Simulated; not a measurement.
# Cl3GeHSe: Born-Oppenheimer dynamics

What does Cl3GeHSe do in its first 20 fs with a Langevin thermostat, with the temperature set to 1000 K?

Method: revPBE/def2-SVP with D4 dispersion; program: unnamed code, Gaussian basis.

### Step 1. The relaxed structure

An earlier PBE0-D4 in a triple-zeta def2 set relaxation fixed the geometry.

SMILES `[Cl][Ge]([Cl])([Cl])[SeH]`, 6 atoms, charge 0, spin multiplicity 1.

Atoms are counted from 1 here; the program's logs count them from 0.

Bond lengths: Cl1–Ge2 2.131 Å, Ge2–Cl3 2.127 Å, Ge2–Cl4 2.131 Å, Ge2–Se5 2.323 Å, Se5–H6 1.470 Å. Angles: Cl1–Ge2–Cl3 108.8°, Cl1–Ge2–Cl4 106.5°, Cl1–Ge2–Se5 112.7°, Cl3–Ge2–Cl4 108.7°, Cl3–Ge2–Se5 107.3°, Cl4–Ge2–Se5 112.8°, Ge2–Se5–H6 90.7°.

### Step 2. The run

in.yaml reads:

```yaml
crystal:
  periodic: [false, false, false]
  atoms:
    - {symbol: Cl, position_ang: [-0.854261, -1.027354, 1.775305]}
    - {symbol: Ge, position_ang: [0.213771, -0.419155, 0.034212]}
    - {symbol: Cl, position_ang: [2.203450, -1.160980, 0.158524]}
    - {symbol: Cl, position_ang: [-0.757099, -1.339968, -1.624563]}
    - {symbol: Se, position_ang: [0.351229, 1.890876, -0.173405]}
    - {symbol: H, position_ang: [-1.115090, 1.992581, -0.216275]}
basis:
  gaussian: {orbitals: def2-SVP}
magnetization: {spin_polarized: true, initial_magnetization: 0}
hamiltonian: {xc: {name: revPBE}, dispersion: d4}
md: {timestep: 1 fs, n_steps: 20, ensemble: nvt_langevin, temperature: 1000, initial_velocities: maxwell_boltzmann, friction: 0.01, seed: 198}
```

Command:

```sh
> dft run in.yaml --threads 4 --pin off --events-out ev --progress --plain --max-ram 10444MiB
```

Standard output:

```text
Functional definition: revPBE
  name "revPBE"
  cite "Zhang & Yang, Phys. Rev. Lett. 80, 890 (1998) doi:10.1103/PhysRevLett.80.890"
  cite "Perdew, Burke & Ernzerhof, Phys. Rev. Lett. 77, 3865 (1996) doi:10.1103/PhysRevLett.77.3865"
  parameter kappa = 1.245
  parameter beta = 0.06672455060314922
  exchange = pbe_x(kappa = kappa, mu = beta*pi^2/3)
  correlation = pbe_c(beta = beta)
1340 factors; their error is unknown
mean field evaluation 1: about -159411.7454 eV, gradient 1.9e1 eV
mean field evaluation 2: about -159409.9441 eV, gradient 2.9e1 eV
mean field evaluation 4: about -159412.8905 eV, gradient 7.5e-1 eV
mean field evaluation 8: about -159412.8942 eV, gradient 1.1e-2 eV
mean field evaluation 16: about -159412.7307 eV, gradient 6.1e-5 eV
mean field -159412.73069704 eV, -5858.3097992863 hartree, gradient 5.2e-6 eV, S^2 0.000000; 0 other end points of the search recorded, 0 dependent functions left out
the calculation of the forces begins
reference -159412.73073416 eV, -5858.3098006504 hartree; 59, 59 occupied and 64, 64 virtual orbitals, 1340 factors
md step     0: t =     0.00 fs  T =   833.3 K  F+E_penalty+E_count = -159413.38684802 eV  E_kin = 0.646300 eV  (29 SCF iters)
these checks for a lower state are left out or cut short: starts, cluster_reference, orbital_swaps, neighbouring_geometries, increment
1340 factors; their error is unknown
mean field -159412.72991569 eV, -5858.3097705724 hartree, gradient 2.2e-5 eV, S^2 0.000000; 0 other end points of the search recorded, 0 dependent functions left out
the calculation of the forces begins
reference -159412.72995285 eV, -5858.3097719381 hartree; 59, 59 occupied and 64, 64 virtual orbitals, 1340 factors
md step     1: t =     1.00 fs  T =   884.1 K  F+E_penalty+E_count = -159413.38497170 eV  E_kin = 0.685704 eV  (26 SCF iters, 5 dispersion substeps)
these checks for a lower state are left out or cut short: starts, cluster_reference, orbital_swaps, neighbouring_geometries, increment
1340 factors; their error is unknown
mean field -159412.71790768 eV, -5858.3093292861 hartree, gradient 2.2e-5 eV, S^2 0.000000; 0 other end points of the search recorded, 0 dependent functions left out
the calculation of the forces begins
reference -159412.71794491 eV, -5858.3093306541 hartree; 59, 59 occupied and 64, 64 virtual orbitals, 1340 factors
md step     2: t =     2.00 fs  T =   924.2 K  F+E_penalty+E_count = -159413.37182907 eV  E_kin = 0.716783 eV  (26 SCF iters, 5 dispersion substeps)
these checks for a lower state are left out or cut short: starts, cluster_reference, orbital_swaps, neighbouring_geometries, increment
1340 factors; their error is unknown
mean field evaluation 32: about -159412.6992 eV, gradient 1.6e-5 eV
mean field -159412.69924361 eV, -5858.3086433941 hartree, gradient 2.0e-5 eV, S^2 0.000000; 0 other end points of the search recorded, 0 dependent functions left out
the calculation of the forces begins
reference -159412.69928088 eV, -5858.3086447640 hartree; 59, 59 occupied and 64, 64 virtual orbitals, 1340 factors
md step     3: t =     3.00 fs  T =  1014.6 K  F+E_penalty+E_count = -159413.35199527 eV  E_kin = 0.786855 eV  (26 SCF iters, 5 dispersion substeps)
these checks for a lower state are left out or cut short: starts, cluster_reference, orbital_swaps, neighbouring_geometries, increment
1340 factors; their error is unknown
mean field -159412.68058071 eV, -5858.3079575451 hartree, gradient 2.0e-5 eV, S^2 0.000000; 0 other end points of the search recorded, 0 dependent functions left out
the calculation of the forces begins
reference -159412.68061801 eV, -5858.3079589161 hartree; 59, 59 occupied and 64, 64 virtual orbitals, 1340 factors
md step     4: t =     4.00 fs  T =   991.3 K  F+E_penalty+E_count = -159413.33217016 eV  E_kin = 0.768781 eV  (26 SCF iters, 5 dispersion substeps)
these checks for a lower state are left out or cut short: starts, cluster_reference, orbital_swaps, neighbouring_geometries, increment
1340 factors; their error is unknown
mean field -159412.66343590 eV, -5858.3073274850 hartree, gradient 2.0e-5 eV, S^2 0.000000; 0 other end points of the search recorded, 0 dependent functions left out
the calculation of the forces begins
reference -159412.66347321 eV, -5858.3073288561 hartree; 59, 59 occupied and 64, 64 virtual orbitals, 1340 factors
md step     5: t =     5.00 fs  T =  1004.7 K  F+E_penalty+E_count = -159413.31390829 eV  E_kin = 0.779209 eV  (27 SCF iters, 5 dispersion substeps)
these checks for a lower state are left out or cut short: starts, cluster_reference, orbital_swaps, neighbouring_geometries, increment
1340 factors; their error is unknown
mean field -159412.64973880 eV, -5858.3068241259 hartree, gradient 2.3e-5 eV, S^2 0.000000; 0 other end points of the search recorded, 0 dependent functions left out
the calculation of the forces begins
reference -159412.64977610 eV, -5858.3068254968 hartree; 59, 59 occupied and 64, 64 virtual orbitals, 1340 factors
md step     6: t =     6.00 fs  T =   992.0 K  F+E_penalty+E_count = -159413.29906332 eV  E_kin = 0.769320 eV  (26 SCF iters, 5 dispersion substeps)
these checks for a lower state are left out or cut short: starts, cluster_reference, orbital_swaps, neighbouring_geometries, increment
1340 factors; their error is unknown
mean field -159412.63254117 eV, -5858.3061921249 hartree, gradient 2.3e-5 eV, S^2 0.000000; 0 other end points of the search recorded, 0 dependent functions left out
the calculation of the forces begins
reference -159412.63257847 eV, -5858.3061934956 hartree; 59, 59 occupied and 64, 64 virtual orbitals, 1340 factors
md step     7: t =     7.00 fs  T =  1109.1 K  F+E_penalty+E_count = -159413.28069220 eV  E_kin = 0.860192 eV  (26 SCF iters, 5 dispersion substeps)
these checks for a lower state are left out or cut short: starts, cluster_reference, orbital_swaps, neighbouring_geometries, increment
1340 factors; their error is unknown
mean field -159412.60573723 eV, -5858.3052070981 hartree, gradient 2.4e-5 eV, S^2 0.000000; 0 other end points of the search recorded, 0 dependent functions left out
the calculation of the forces begins
reference -159412.60577453 eV, -5858.3052084690 hartree; 59, 59 occupied and 64, 64 virtual orbitals, 1340 factors
md step     8: t =     8.00 fs  T =  1038.8 K  F+E_penalty+E_count = -159413.25269751 eV  E_kin = 0.805664 eV  (26 SCF iters, 5 dispersion substeps)
these checks for a lower state are left out or cut short: starts, cluster_reference, orbital_swaps, neighbouring_geometries, increment
1340 factors; their error is unknown
mean field -159412.57445273 eV, -5858.3040574138 hartree, gradient 2.4e-5 eV, S^2 0.000000; 0 other end points of the search recorded, 0 dependent functions left out
the calculation of the forces begins
reference -159412.57449005 eV, -5858.3040587855 hartree; 59, 59 occupied and 64, 64 virtual orbitals, 1340 factors
md step     9: t =     9.00 fs  T =  1052.7 K  F+E_penalty+E_count = -159413.22017146 eV  E_kin = 0.816467 eV  (26 SCF iters, 5 dispersion substeps)
these checks for a lower state are left out or cut short: starts, cluster_reference, orbital_swaps, neighbouring_geometries, increment
1340 factors; their error is unknown
mean field evaluation 64: about -159412.7099 eV, gradient 7.0e-1 eV
mean field -159412.54809282 eV, -5858.3030887050 hartree, gradient 2.3e-5 eV, S^2 0.000000; 0 other end points of the search recorded, 0 dependent functions left out
the calculation of the forces begins
reference -159412.54813017 eV, -5858.3030900777 hartree; 59, 59 occupied and 64, 64 virtual orbitals, 1340 factors
md step    10: t =    10.00 fs  T =   890.3 K  F+E_penalty+E_count = -159413.19243588 eV  E_kin = 0.690485 eV  (26 SCF iters, 5 dispersion substeps)
these checks for a lower state are left out or cut short: starts, cluster_reference, orbital_swaps, neighbouring_geometries, increment
1340 factors; their error is unknown
mean field -159412.53312584 eV, -5858.3025386787 hartree, gradient 2.0e-5 eV, S^2 0.000000; 0 other end points of the search recorded, 0 dependent functions left out
the calculation of the forces begins
reference -159412.53316323 eV, -5858.3025400528 hartree; 59, 59 occupied and 64, 64 virtual orbitals, 1340 factors
md step    11: t =    11.00 fs  T =   850.1 K  F+E_penalty+E_count = -159413.17588818 eV  E_kin = 0.659268 eV  (26 SCF iters, 5 dispersion substeps)
these checks for a lower state are left out or cut short: starts, cluster_reference, orbital_swaps, neighbouring_geometries, increment
1340 factors; their error is unknown
mean field -159412.52997567 eV, -5858.3024229121 hartree, gradient 2.3e-5 eV, S^2 0.000000; 0 other end points of the search recorded, 0 dependent functions left out
the calculation of the forces begins
reference -159412.53001309 eV, -5858.3024242874 hartree; 59, 59 occupied and 64, 64 virtual orbitals, 1340 factors
md step    12: t =    12.00 fs  T =   898.1 K  F+E_penalty+E_count = -159413.17086707 eV  E_kin = 0.696541 eV  (27 SCF iters, 5 dispersion substeps)
these checks for a lower state are left out or cut short: starts, cluster_reference, orbital_swaps, neighbouring_geometries, increment
1340 factors; their error is unknown
mean field -159412.52960383 eV, -5858.3024092474 hartree, gradient 2.3e-5 eV, S^2 0.000000; 0 other end points of the search recorded, 0 dependent functions left out
the calculation of the forces begins
reference -159412.52964129 eV, -5858.3024106240 hartree; 59, 59 occupied and 64, 64 virtual orbitals, 1340 factors
md step    13: t =    13.00 fs  T =   900.9 K  F+E_penalty+E_count = -159413.16838338 eV  E_kin = 0.698716 eV  (27 SCF iters, 5 dispersion substeps)
these checks for a lower state are left out or cut short: starts, cluster_reference, orbital_swaps, neighbouring_geometries, increment
1340 factors; their error is unknown
mean field -159412.52370370 eV, -5858.3021924216 hartree, gradient 2.4e-5 eV, S^2 0.000000; 0 other end points of the search recorded, 0 dependent functions left out
the calculation of the forces begins
reference -159412.52374119 eV, -5858.3021937994 hartree; 59, 59 occupied and 64, 64 virtual orbitals, 1340 factors
md step    14: t =    14.00 fs  T =   903.5 K  F+E_penalty+E_count = -159413.16044183 eV  E_kin = 0.700687 eV  (27 SCF iters, 5 dispersion substeps)
these checks for a lower state are left out or cut short: starts, cluster_reference, orbital_swaps, neighbouring_geometries, increment
1340 factors; their error is unknown
mean field -159412.51785981 eV, -5858.3019776624 hartree, gradient 2.4e-5 eV, S^2 0.000000; 0 other end points of the search recorded, 0 dependent functions left out
the calculation of the forces begins
reference -159412.51789733 eV, -5858.3019790413 hartree; 59, 59 occupied and 64, 64 virtual orbitals, 1340 factors
md step    15: t =    15.00 fs  T =   886.2 K  F+E_penalty+E_count = -159413.15277971 eV  E_kin = 0.687308 eV  (27 SCF iters, 5 dispersion substeps)
these checks for a lower state are left out or cut short: starts, cluster_reference, orbital_swaps, neighbouring_geometries, increment
1340 factors; their error is unknown
mean field evaluation 96: about -159412.5167 eV, gradient 5.6e-2 eV
mean field -159412.51673630 eV, -5858.3019363744 hartree, gradient 2.2e-5 eV, S^2 0.000000; 0 other end points of the search recorded, 0 dependent functions left out
the calculation of the forces begins
reference -159412.51677385 eV, -5858.3019377543 hartree; 59, 59 occupied and 64, 64 virtual orbitals, 1340 factors
md step    16: t =    16.00 fs  T =   841.5 K  F+E_penalty+E_count = -159413.14990725 eV  E_kin = 0.652614 eV  (28 SCF iters, 5 dispersion substeps)
these checks for a lower state are left out or cut short: starts, cluster_reference, orbital_swaps, neighbouring_geometries, increment
1340 factors; their error is unknown
mean field -159412.52519762 eV, -5858.3022473221 hartree, gradient 2.2e-5 eV, S^2 0.000000; 0 other end points of the search recorded, 0 dependent functions left out
the calculation of the forces begins
reference -159412.52523520 eV, -5858.3022487030 hartree; 59, 59 occupied and 64, 64 virtual orbitals, 1340 factors
md step    17: t =    17.00 fs  T =   927.0 K  F+E_penalty+E_count = -159413.15667554 eV  E_kin = 0.718953 eV  (28 SCF iters, 5 dispersion substeps)
these checks for a lower state are left out or cut short: starts, cluster_reference, orbital_swaps, neighbouring_geometries, increment
1340 factors; their error is unknown
mean field -159412.54315578 eV, -5858.3029072721 hartree, gradient 2.2e-5 eV, S^2 0.000000; 0 other end points of the search recorded, 0 dependent functions left out
the calculation of the forces begins
reference -159412.54319337 eV, -5858.3029086538 hartree; 59, 59 occupied and 64, 64 virtual orbitals, 1340 factors
md step    18: t =    18.00 fs  T =   988.4 K  F+E_penalty+E_count = -159413.17321581 eV  E_kin = 0.766591 eV  (28 SCF iters, 5 dispersion substeps)
these checks for a lower state are left out or cut short: starts, cluster_reference, orbital_swaps, neighbouring_geometries, increment
1340 factors; their error is unknown
mean field -159412.56331479 eV, -5858.3036481022 hartree, gradient 2.3e-5 eV, S^2 0.000000; 0 other end points of the search recorded, 0 dependent functions left out
the calculation of the forces begins
reference -159412.56335241 eV, -5858.3036494846 hartree; 59, 59 occupied and 64, 64 virtual orbitals, 1340 factors
md step    19: t =    19.00 fs  T =  1084.3 K  F+E_penalty+E_count = -159413.19226267 eV  E_kin = 0.840924 eV  (28 SCF iters, 5 dispersion substeps)
these checks for a lower state are left out or cut short: starts, cluster_reference, orbital_swaps, neighbouring_geometries, increment
1340 factors; their error is unknown
mean field -159412.58131812 eV, -5858.3043097123 hartree, gradient 2.4e-5 eV, S^2 0.000000; 0 other end points of the search recorded, 0 dependent functions left out
the calculation of the forces begins
reference -159412.58135576 eV, -5858.3043110955 hartree; 59, 59 occupied and 64, 64 virtual orbitals, 1340 factors
1340 factors; their error is unknown
mean field evaluation 128: about -159412.7452 eV, gradient 1.5e-2 eV
mean field -159412.58131812 eV, -5858.3043097123 hartree, gradient 2.4e-5 eV, S^2 0.000000; 1 other end points of the search recorded, 0 dependent functions left out
the calculation of the forces begins
reference -159412.58135576 eV, -5858.3043110955 hartree; 59, 59 occupied and 64, 64 virtual orbitals, 1340 factors
md step    20: t =    20.00 fs  T =  1153.6 K  F+E_penalty+E_count = -159413.20939672 eV  E_kin = 0.894723 eV  (29 SCF iters, 5 dispersion substeps)
Total energy: -159413.20943436 eV, -5858.3273925585 hartree
Atom 0 at    -0.918936    -1.077197     1.847133 Å, force     0.116308    -0.096342     0.229175 eV/Å
Atom 1 at     0.234068    -0.469478     0.132469 Å, force     0.397869     1.483756    -0.081465 eV/Å
Atom 2 at     2.350981    -1.018273     0.091758 Å, force    -0.346871     0.030791     0.282085 eV/Å
Atom 3 at    -0.651479    -1.372092    -1.557995 Å, force    -0.472427    -0.590958    -0.758460 eV/Å
Atom 4 at     0.324159     1.944965    -0.268611 Å, force     0.342574    -0.379233     0.231446 eV/Å
Atom 5 at    -1.111856     2.328981    -0.395963 Å, force    -0.037453    -0.448014     0.097220 eV/Å
Dipole moment:    -0.179235     0.175614     0.013606 e Å
```


### Step 3. Frames and traces

Step by step, with energies from the first frame:

```csv
time (fs),T (K),potential (meV),Ge2–Se5 (Å)
0.0,833,0.0,2.323
1.0,884,1.9,2.331
2.0,924,15.0,2.338
3.0,1015,34.9,2.345
4.0,991,54.7,2.351
5.0,1005,72.9,2.357
6.0,992,87.8,2.363
7.0,1109,106.2,2.369
8.0,1039,134.1,2.375
9.0,1053,166.7,2.382
10.0,890,194.4,2.389
11.0,850,211.0,2.396
12.0,898,216.0,2.402
13.0,901,218.5,2.408
14.0,903,226.4,2.415
15.0,886,234.1,2.420
16.0,841,236.9,2.425
17.0,927,230.2,2.430
18.0,988,213.6,2.437
19.0,1084,194.6,2.443
20.0,1154,177.5,2.449
```

Positions (Å) and forces (eV/Å) at 20.0 fs:

```xyz
6

Cl   -0.919   -1.077    1.847    0.116   -0.096    0.229
Ge    0.234   -0.469    0.132    0.398    1.484   -0.081
Cl    2.351   -1.018    0.092   -0.347    0.031    0.282
Cl   -0.651   -1.372   -1.558   -0.472   -0.591   -0.758
Se    0.324    1.945   -0.269    0.343   -0.379    0.231
H    -1.112    2.329   -0.396   -0.037   -0.448    0.097
```

### Step 4. Outcome

```
                         quantity                           value
                           length              20 steps of 1.0 fs
temperature, first and last frame                     833, 1154 K
         temperature, second half  mean 939 K, from 841 to 1154 K
           swing of the potential                         237 meV
                 range of Ge2–Se5                2.323 to 2.449 Å
```

**Reading.** The first value differs from the one set because the log counts other degrees of freedom than the draw of velocities did. A run of 20 fs gives no averages.

Time and hardware: a run of the calculation behind this (6 atoms in its input) took 36 s on 4 threads of Arm Neoverse V2. The host was shared, so the time is rough. The program was a development build.
